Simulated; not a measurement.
# HSO3F: single points about a listed cell, part 3 of 3

A set of self-consistent runs on HSO3F under further strains and shifts, distortions that keep the symmetry, to map its energy surface near the listed cell.

DFT PBE+D3(BJ), scalar-relativistic, plane waves, PAW. The steps go on from the part before.

## 5. A distortion that keeps the symmetry

What differs from the listed cell: strain xx, yy, zz, yz, xz, xy = -1.2, -5.1, -3.4, +0.0, +0.0, +0.0 %; atoms moved by 0.25 Å root mean square, at most 0.39 Å.

input.yaml

```yaml
crystal:
  lattice:
    - [5.9008837802, 0.0, 0.0]
    - [0.0, 7.8892750159, 0.0]
    - [0.0, 0.0, 8.9073482778]
  atoms:
    - { symbol: H, position: [0.1757242017, 0.6322447116, 0.7304142521] }
    - { symbol: H, position: [0.3242757983, 0.3677552884, 0.2304142521] }
    - { symbol: H, position: [0.6757242017, 0.8677552884, 0.2695857479] }
    - { symbol: H, position: [0.8242757983, 0.1322447116, 0.7695857479] }
    - { symbol: S, position: [0.7791958165, 0.5141105938, 0.0559037004] }
    - { symbol: S, position: [0.7208041835, 0.4858894062, 0.5559037004] }
    - { symbol: S, position: [0.2791958165, 0.9858894062, 0.9440962996] }
    - { symbol: S, position: [0.2208041835, 0.0141105938, 0.4440962996] }
    - { symbol: O, position: [0.7766022016, 0.1577915015, 0.8845707607] }
    - { symbol: O, position: [0.7233977984, 0.8422084985, 0.3845707607] }
    - { symbol: O, position: [0.2766022016, 0.3422084985, 0.1154292393] }
    - { symbol: O, position: [0.2233977984, 0.6577915015, 0.6154292393] }
    - { symbol: O, position: [0.8745719754, 0.5660422952, 0.8644976749] }
    - { symbol: O, position: [0.6254280246, 0.4339577048, 0.3644976749] }
    - { symbol: O, position: [0.3745719754, 0.9339577048, 0.1355023251] }
    - { symbol: O, position: [0.1254280246, 0.0660422952, 0.6355023251] }
    - { symbol: O, position: [0.8246460067, 0.6958084191, 0.1231448112] }
    - { symbol: O, position: [0.6753539933, 0.3041915809, 0.6231448112] }
    - { symbol: O, position: [0.3246460067, 0.8041915809, 0.8768551888] }
    - { symbol: O, position: [0.1753539933, 0.1958084191, 0.3768551888] }
    - { symbol: F, position: [0.3084032636, 0.5407607432, 0.1159962356] }
    - { symbol: F, position: [0.1915967364, 0.4592392568, 0.6159962356] }
    - { symbol: F, position: [0.8084032636, 0.9592392568, 0.8840037644] }
    - { symbol: F, position: [0.6915967364, 0.0407607432, 0.3840037644] }
basis:
  ecutwfc: 420
kpoints:
  mp_grid: { grid: [6, 4, 4] }
hamiltonian:
  xc: pbe
  dispersion: d3bj
scf:
  occupations: { method: gaussian, width: 0.02 }
output:
  forces: true
  stress: true
  eigenvalues: true
  write_density: true
  write_potential: true
  elf: true
  volumetric_format: npy
```

On the command line:

```
$ dft run input.yaml --threads 4 --pin off --max-ram 7168MiB --backend cpu --events-out ev --progress --plain --runs-dir out
```

Standard output:

```text
Warning: RAYON_NUM_THREADS=4 ignored (pool sized by the plan → 4); use --threads N
Engine: dft, aarch64-unknown-linux-gnu
Pseudopotentials: kind: paw
Pseudopotential: H, paw, valence charge 1, recommended cutoff 420 eV (normal), H.paw
Pseudopotential: S, paw, valence charge 6, recommended cutoff 420 eV (normal), S.paw
Pseudopotential: O, paw, valence charge 6, recommended cutoff 420 eV (normal), O.paw
Pseudopotential: F, paw, valence charge 7, recommended cutoff 420 eV (normal), F.paw
Functional definition: PBE
  parameter kappa = 0.804
  parameter beta = 0.06672455060314922
  exchange = pbe_x(kappa = kappa, mu = beta*pi^2/3)
  correlation = pbe_c(beta = beta)
Crystal: 24 atoms, lattice volume = 414.670 Å³
Basis set: ecut = 420 eV, 8109 PW (Γ), exchange–correlation on 80×108×120 points (8 copies of the dense FFT grid, shifted against one another)
Bands: 88, of which v1, the nominal top of the filled ones, is band 64 counted from 1 (63 counted from 0)
Symmetry: 4 space group operations
Space group: P212121 (ITA 19), of the structure as read, at distance tolerance 7.5e-5 Å
k-points: 36 of 96 (time reversal used)
Non-local potential: H, projectors of the file, l = 0: 2, l = 1: 1
Non-local potential: S, projectors of the file, l = 0: 2, l = 1: 2, l = 2: 2
Non-local potential: O, projectors of the file, l = 0: 2, l = 1: 2, l = 2: 1
Non-local potential: F, projectors of the file, l = 0: 2, l = 1: 2, l = 2: 1
PAW form: soft (Blöchl's): semilocal exchange-correlation on the pseudo side does not see the compensation charge
PAW one-centre angular grid: H, 110 points (default); XC on 64 Gauss nodes
PAW one-centre angular grid: S, 110 points (default); XC on 64 Gauss nodes
PAW one-centre angular grid: O, 110 points (default); XC on 64 Gauss nodes
PAW one-centre angular grid: F, 110 points (default); XC on 64 Gauss nodes
Initial density: superposition of atomic densities (neutral atoms: chi_scale 0, normalization atom), corrected by the library's trained network
Initial wavefunctions: pseudopotential atomic-orbital guess
Functional: x = pbe(κ = 0.804, μ = 0.2195149727645171), c = pbe(β = 0.06672455060314922)
SCF iter   1: F=—  HF=-13679.334986 eV  |F-HF|=—  |Δ(HF+E_count)|=         —  Δρ=1.28e-2  dr2=5.01e-1  ethr=1.77e-3  ⟨swp⟩=6.0  Hψ=13206  notcnv=0  defer=94
preconditioner: auto → Resta (q_TF=auto, 2.243 Å⁻¹)  ε∞=3.7  [insulator: Δε(μ)=0.997 eV  Ē_g=12.597 eV  σ=0.020 eV  W_gap=1.00  n_scr=70 (ndim 8)  ℏωp=20.6 eV  f_vac=0.236  D(μ)=0.00/eV (n_scr^D=0)  ε∞_Penn≈3.7]
SCF iter   2: F=—  HF=-13679.296176 eV  |F-HF|=—  |Δ(HF+E_count)|=   3.88e-2  Δρ=1.37e-2  dr2=6.85e-1  ethr=3.91e-4  ⟨swp⟩=2.0  Hψ=4460  notcnv=0  defer=576
SCF iter   3: F=—  HF=-13679.252638 eV  |F-HF|=—  |Δ(HF+E_count)|=   4.35e-2  Δρ=8.00e-3  dr2=2.90e-1  ethr=3.91e-4  ⟨swp⟩=2.0  Hψ=4621  notcnv=0  defer=576
SCF iter   4: F=—  HF=-13679.225285 eV  |F-HF|=—  |Δ(HF+E_count)|=   2.74e-2  Δρ=3.43e-3  dr2=5.41e-2  ethr=2.27e-4  ⟨swp⟩=2.0  Hψ=3816  notcnv=0  defer=576
SCF iter   5: F=—  HF=-13679.216485 eV  |F-HF|=—  |Δ(HF+E_count)|=   8.80e-3  Δρ=8.67e-4  dr2=4.06e-3  ethr=4.22e-5  ⟨swp⟩=2.0  Hψ=4035  notcnv=0  defer=576
SCF iter   6: F=—  HF=-13679.216300 eV  |F-HF|=—  |Δ(HF+E_count)|=   1.84e-4  Δρ=3.06e-4  dr2=3.56e-4  ethr=3.17e-6  ⟨swp⟩=2.8  Hψ=4524  notcnv=0  defer=576
SCF iter   7: F=—  HF=-13679.216312 eV  |F-HF|=—  |Δ(HF+E_count)|=   1.17e-5  Δρ=1.94e-4  dr2=1.19e-4  ethr=2.78e-7  ⟨swp⟩=2.0  Hψ=4032  notcnv=0  defer=576
SCF iter   8: F=—  HF=-13679.216303 eV  |F-HF|=—  |Δ(HF+E_count)|=   8.84e-6  Δρ=7.47e-5  dr2=1.39e-5  ethr=9.31e-8  ⟨swp⟩=2.4  Hψ=4328  notcnv=0  defer=576
SCF iter   9: F=—  HF=-13679.216514 eV  |F-HF|=—  |Δ(HF+E_count)|=   2.10e-4  Δρ=1.70e-5  dr2=1.12e-6  ethr=1.09e-8  ⟨swp⟩=2.0  Hψ=4896  notcnv=0  defer=576
SCF iter  10: F=—  HF=-13679.216514 eV  |F-HF|=—  |Δ(HF+E_count)|=   4.54e-7  Δρ=5.94e-6  dr2=1.54e-7  ethr=8.75e-10  ⟨swp⟩=2.0  Hψ=4505  notcnv=0  defer=576
SCF iter  11: F=—  HF=-13679.216514 eV  |F-HF|=—  |Δ(HF+E_count)|=   1.49e-7  Δρ=6.52e-6  dr2=2.11e-7  ethr=7.81e-11  ⟨swp⟩=14.9  Hψ=22289  notcnv=0
SCF iter  12: F=-13679.216514 eV  HF=-13679.216514 eV  |F-HF|=8.15e-9  |Δ(HF+E_count)|=   1.34e-8  Δρ=1.60e-6  dr2=1.24e-8  ethr=7.81e-11  ⟨swp⟩=7.1  Hψ=17232  notcnv=0
SCF 1 converged in 12 iterations: F = -13679.216514 eV  dr2 = 1.24e-8
SCF converged after 12 iterations
Free energy (F): -13679.216514 eV
Harris-Foulkes:  -13679.216514 eV  (|F-HF|=8.15e-9)
Internal energy: -13679.216514 eV  (E = F + TS)
E sigma→0 (E₀):  -13679.216514 eV
Fermi energy:    -0.548874 eV
--- Per-component energies (eV) ---
  E_band       = -1108.347370
  E_kinetic    = 3295.296396
  E_local      = -10160.455339  (includes V_loc(G=0)·N_el)
  E_nonlocal   = 990.822489
  E_hartree    = 3667.104384
  E_xc         = -1586.807309
  E_vxc        = -1877.987925  (∫ρ·V_xc dr)
  E_paw        = -5080.310434  (= ΣΔE_a)
  E_vpaw       = -690.265635  (= ΣTr[D̂ρ^β])
  E_aug_tail   = 0.031066  (compensation charges beyond the density's cutoff)
  E_ewald      = -4803.513881
  E_disp       = -1.383887  (pairwise vdW)
  E_smearing   = -0.000000  (= −TS)
  E_closure    = 0.000000  (closes the sum)
  Σ components = -13679.216514   (vs F -13679.216514, Δ=0.00e0)
--- Forces (eV/Å), atoms counted from 1 ---
  atom   1  H      0.75176151     2.00726962    -2.31620248
  atom   2  H     -0.75176151    -2.00726962    -2.31620248
  atom   3  H      0.75176151    -2.00726962     2.31620248
  atom   4  H     -0.75176151     2.00726962     2.31620248
  atom   5  S      3.23255712     7.02645354    -4.49144336
  atom   6  S     -3.23255712    -7.02645354    -4.49144336
  atom   7  S      3.23255712    -7.02645354     4.49144336
  atom   8  S     -3.23255712     7.02645354     4.49144336
  atom   9  O      1.11626858    -2.95686973    -3.29287540
  atom  10  O     -1.11626858     2.95686973    -3.29287540
  atom  11  O      1.11626858     2.95686973     3.29287540
  atom  12  O     -1.11626858    -2.95686973     3.29287540
  atom  13  O     -2.02152498    -2.38376813     4.96420926
  atom  14  O      2.02152498     2.38376813     4.96420926
  atom  15  O     -2.02152498     2.38376813    -4.96420926
  atom  16  O      2.02152498    -2.38376813    -4.96420926
  atom  17  O     -1.08321916    -4.58791414    -0.71129774
  atom  18  O      1.08321916     4.58791414    -0.71129774
  atom  19  O     -1.08321916     4.58791414     0.71129774
  atom  20  O      1.08321916    -4.58791414     0.71129774
  atom  21  F     -0.23208117    -0.90255631    -1.05871960
  atom  22  F      0.23208117     0.90255631    -1.05871960
  atom  23  F     -0.23208117     0.90255631     1.05871960
  atom  24  F      0.23208117    -0.90255631     1.05871960
  max |Σ_I F_I| component: 8.88e-16 eV/Å
--- Stress (GPa, compression-positive) ---
       -3.429300       0.000000       0.000000
        0.000000     -14.829082       0.000000
        0.000000       0.000000     -18.032621
  P = ⅓ Tr σ = -12.0970 GPa (-120.970 kbar)
--- Band table (eV; the first three rows and the last of 36) ---
  k-point 0: bands = ["-24.5302", "-24.5241", "-24.5237", "-24.5235", "-20.7985", "-20.7710", "-20.7669", "-20.7286", "-18.4639", "-18.4609", "-18.4594", "-18.4551", "-17.4120", "-17.3858", "-17.3796", "-17.3469", "-11.7272", "-11.6980", "-11.5028", "-11.4519", "-7.1172", "-7.0424", "-7.0414", "-7.0378", "-6.8930", "-6.8716", "-6.8488", "-6.7800", "-6.0540", "-5.8824", "-5.8749", "-5.8474", "-5.6898", "-5.6560", "-5.5656", "-5.4846", "-5.4631", "-5.4063", "-4.9422", "-4.9195", "-4.3472", "-4.2757", "-4.2504", "-4.2051", "-3.4233", "-3.3850", "-3.3748", "-3.3579", "-2.5690", "-2.4743", "-2.2936", "-2.2214", "-2.1488", "-2.1388", "-2.1079", "-2.0120", "-1.8650", "-1.8229", "-1.8209", "-1.7956", "-1.5913", "-1.4904", "-0.9478", "-0.9170", "-0.1827", "0.0260", "0.0811", "0.2050", "0.7424", "0.7534", "0.7661", "0.7789", "2.3562", "2.4297", "3.3232", "3.3415", "4.3348", "4.5297", "4.7034", "4.8492", "5.7756", "6.4149", "7.3902", "7.5574", "7.9487", "8.2141", "8.5132", "8.6955"]
  k-point 1: bands = ["-24.5295", "-24.5255", "-24.5235", "-24.5230", "-20.7946", "-20.7751", "-20.7613", "-20.7342", "-18.4701", "-18.4665", "-18.4532", "-18.4496", "-17.4073", "-17.3844", "-17.3797", "-17.3522", "-11.6968", "-11.6642", "-11.5383", "-11.4904", "-7.1082", "-7.0557", "-7.0395", "-7.0349", "-6.8908", "-6.8622", "-6.8455", "-6.7712", "-6.0206", "-5.9112", "-5.8275", "-5.7995", "-5.6726", "-5.6395", "-5.6024", "-5.5047", "-5.4474", "-5.3551", "-5.0561", "-5.0277", "-4.3348", "-4.2850", "-4.2317", "-4.2059", "-3.4223", "-3.3961", "-3.3805", "-3.3747", "-2.5248", "-2.4328", "-2.3231", "-2.2038", "-2.2000", "-2.1292", "-2.1168", "-2.0272", "-1.8750", "-1.8558", "-1.8081", "-1.7898", "-1.4695", "-1.3824", "-1.0220", "-0.9837", "-0.1560", "-0.0092", "0.0981", "0.1859", "0.7359", "0.7409", "0.7736", "0.7797", "2.4885", "2.5755", "3.1656", "3.2151", "4.3636", "4.5316", "4.7097", "4.8192", "5.8327", "6.5913", "6.8271", "7.4369", "8.2308", "8.3573", "8.4346", "8.7577"]
  k-point 2: bands = ["-24.5277", "-24.5277", "-24.5231", "-24.5231", "-20.7849", "-20.7849", "-20.7478", "-20.7478", "-18.4717", "-18.4717", "-18.4481", "-18.4481", "-17.3960", "-17.3960", "-17.3656", "-17.3656", "-11.6200", "-11.6200", "-11.5796", "-11.5796", "-7.0834", "-7.0834", "-7.0354", "-7.0354", "-6.8807", "-6.8807", "-6.7936", "-6.7936", "-5.9569", "-5.9569", "-5.7420", "-5.7420", "-5.6775", "-5.6775", "-5.5776", "-5.5776", "-5.2857", "-5.2857", "-5.2284", "-5.2284", "-4.3074", "-4.3074", "-4.2125", "-4.2125", "-3.4136", "-3.4136", "-3.3877", "-3.3877", "-2.4196", "-2.4196", "-2.3234", "-2.3234", "-2.1629", "-2.1629", "-2.0690", "-2.0690", "-1.8835", "-1.8835", "-1.7899", "-1.7899", "-1.2238", "-1.2238", "-1.1651", "-1.1651", "-0.0867", "-0.0867", "0.1410", "0.1410", "0.7310", "0.7310", "0.7784", "0.7784", "2.8143", "2.8143", "2.9089", "2.9089", "4.4536", "4.4536", "4.7449", "4.7449", "6.2075", "6.2075", "6.9875", "6.9875", "8.3303", "8.3303", "8.7075", "8.7075"]
  k-point 35: bands = ["-24.5241", "-24.5241", "-24.5241", "-24.5241", "-20.7699", "-20.7699", "-20.7699", "-20.7699", "-18.4597", "-18.4597", "-18.4597", "-18.4597", "-17.3799", "-17.3799", "-17.3799", "-17.3799", "-11.6166", "-11.6166", "-11.6166", "-11.6166", "-7.0416", "-7.0416", "-7.0416", "-7.0416", "-6.8424", "-6.8424", "-6.8424", "-6.8424", "-5.7868", "-5.7868", "-5.7868", "-5.7868", "-5.4215", "-5.4215", "-5.4215", "-5.4215", "-5.0313", "-5.0313", "-5.0313", "-5.0313", "-4.8032", "-4.8032", "-4.8032", "-4.8032", "-3.4075", "-3.4075", "-3.4075", "-3.4075", "-2.3412", "-2.3412", "-2.3412", "-2.3412", "-2.0844", "-2.0844", "-2.0844", "-2.0844", "-1.8801", "-1.8801", "-1.8801", "-1.8801", "-1.1609", "-1.1609", "-1.1609", "-1.1609", "-0.0143", "-0.0143", "-0.0143", "-0.0143", "0.6974", "0.6974", "0.6974", "0.6974", "2.8622", "2.8622", "2.8622", "2.8622", "4.5394", "4.5394", "4.5394", "4.5394", "7.0449", "7.0449", "7.0449", "7.0449", "8.2234", "8.2234", "8.2234", "8.2234"]
```

It took 1.7 min on 4 threads of Arm Neoverse N1, shared host; peak memory 1.5 GiB.

Density in a lattice plane of the grid's cell (edges 7.89 and 8.91 Å, at 0.175 of the third edge), which holds H and O and F.

Values in e/Å³, 12 rows by 10 columns:
```
0.98 0.30 0.02 0.00 0.01 0.01 0.01 0.07 0.35 0.56
0.21 0.08 0.01 0.00 0.00 0.01 0.03 0.08 0.32 0.19
0.14 0.16 0.02 0.01 0.05 0.08 0.50 0.25 0.05 0.04
1.46 3.02 0.13 0.03 1.26 2.38 1.24 1.53 0.05 0.06
1.02 1.86 0.12 0.04 2.18 4.11 1.49 2.74 0.08 0.08
1.03 0.64 0.21 0.05 0.11 0.15 0.11 0.15 0.03 0.30
0.86 1.57 5.05 0.38 0.01 0.00 0.00 0.01 0.02 0.49
0.34 0.71 4.75 0.34 0.01 0.00 0.00 0.00 0.01 0.10
0.04 0.06 0.15 0.09 0.07 0.03 0.02 0.00 0.01 0.03
0.07 0.02 0.04 0.62 0.49 0.28 0.20 0.01 0.02 0.09
0.15 0.04 0.05 0.95 0.65 0.40 0.27 0.02 0.02 0.13
0.73 0.19 0.02 0.07 0.06 0.04 0.03 0.02 0.06 0.33
```
Columns run along the first of these edges and rows up along the second, over one cell in 10 and 12 even steps from the bottom left corner. Atoms in the plane (fractional): H at (0.63, 0.73), O at (0.20, 0.38), F at (0.46, 0.62).

ELF in the same plane.

Values, 12 rows by 10 columns:
```
0.90 0.93 0.06 0.00 0.00 0.01 0.01 0.21 0.55 0.65
0.50 0.28 0.01 0.00 0.00 0.01 0.03 0.10 0.65 0.29
0.27 0.36 0.09 0.00 0.27 0.10 0.94 0.56 0.06 0.02
0.89 0.81 0.60 0.01 0.78 0.79 0.62 0.77 0.05 0.23
0.64 0.76 0.31 0.02 0.78 0.71 0.64 0.90 0.15 0.14
0.67 0.46 0.25 0.06 0.32 0.36 0.21 0.67 0.02 0.70
0.47 0.77 0.72 0.78 0.01 0.01 0.00 0.01 0.12 0.95
0.68 0.62 0.83 0.68 0.01 0.00 0.00 0.00 0.04 0.69
0.03 0.15 0.41 0.05 0.18 0.04 0.11 0.00 0.01 0.03
0.30 0.02 0.03 0.79 0.62 0.37 0.57 0.01 0.05 0.36
0.34 0.07 0.09 0.90 0.72 0.45 0.63 0.01 0.03 0.31
0.87 0.76 0.01 0.43 0.13 0.06 0.06 0.01 0.10 0.64
```
Columns run along the first of these edges and rows up along the second, over one cell in 10 and 12 even steps from the bottom left corner. Atoms in the plane (fractional): H at (0.63, 0.73), O at (0.20, 0.38), F at (0.46, 0.62).

Both are smooth fields of the valence electrons: close to the nuclei they are not physical.

Maxima of ELF outside the ion cores: 0.99 at H; 0.97 beside S, off the lines to its neighbours, 0.9 Å from S; 0.94 beside O, off the lines to its neighbours, 0.7 Å from O.

## 6. All points side by side

This closing draws on all 3 parts.

```
step                                  case  energy (meV/atom)  pressure (GPa)  largest force (eV/Å)  gap on the mesh (eV)
                               listed cell                  0            -0.1                  0.42                  2.99
   4       a change within the space group             +125.5             0.0                 10.44                  2.98
   5  a distortion that keeps the symmetry             +524.8           -12.1                  8.94                  0.73
```

Energies are counted from the listed cell, with the smearing taken to zero. 

In words: The listed cell carries -0.1 GPa and forces up to 0.42 eV/Å at this level, so it is not this functional's equilibrium. No comparable point lies below the listed cell. The costliest is step 5, at 525 meV/atom. Among the distorted cells of the listed formula and level the largest force, 10.44 eV/Å, comes in step 4, shared by 4 atoms. Among the distorted cells of the listed formula and level the gap runs from 0.73 eV to 2.98 eV.

The gaps are Kohn-Sham values of a semilocal functional, not quasiparticle or optical gaps. Such gaps usually fall short of the measured ones.
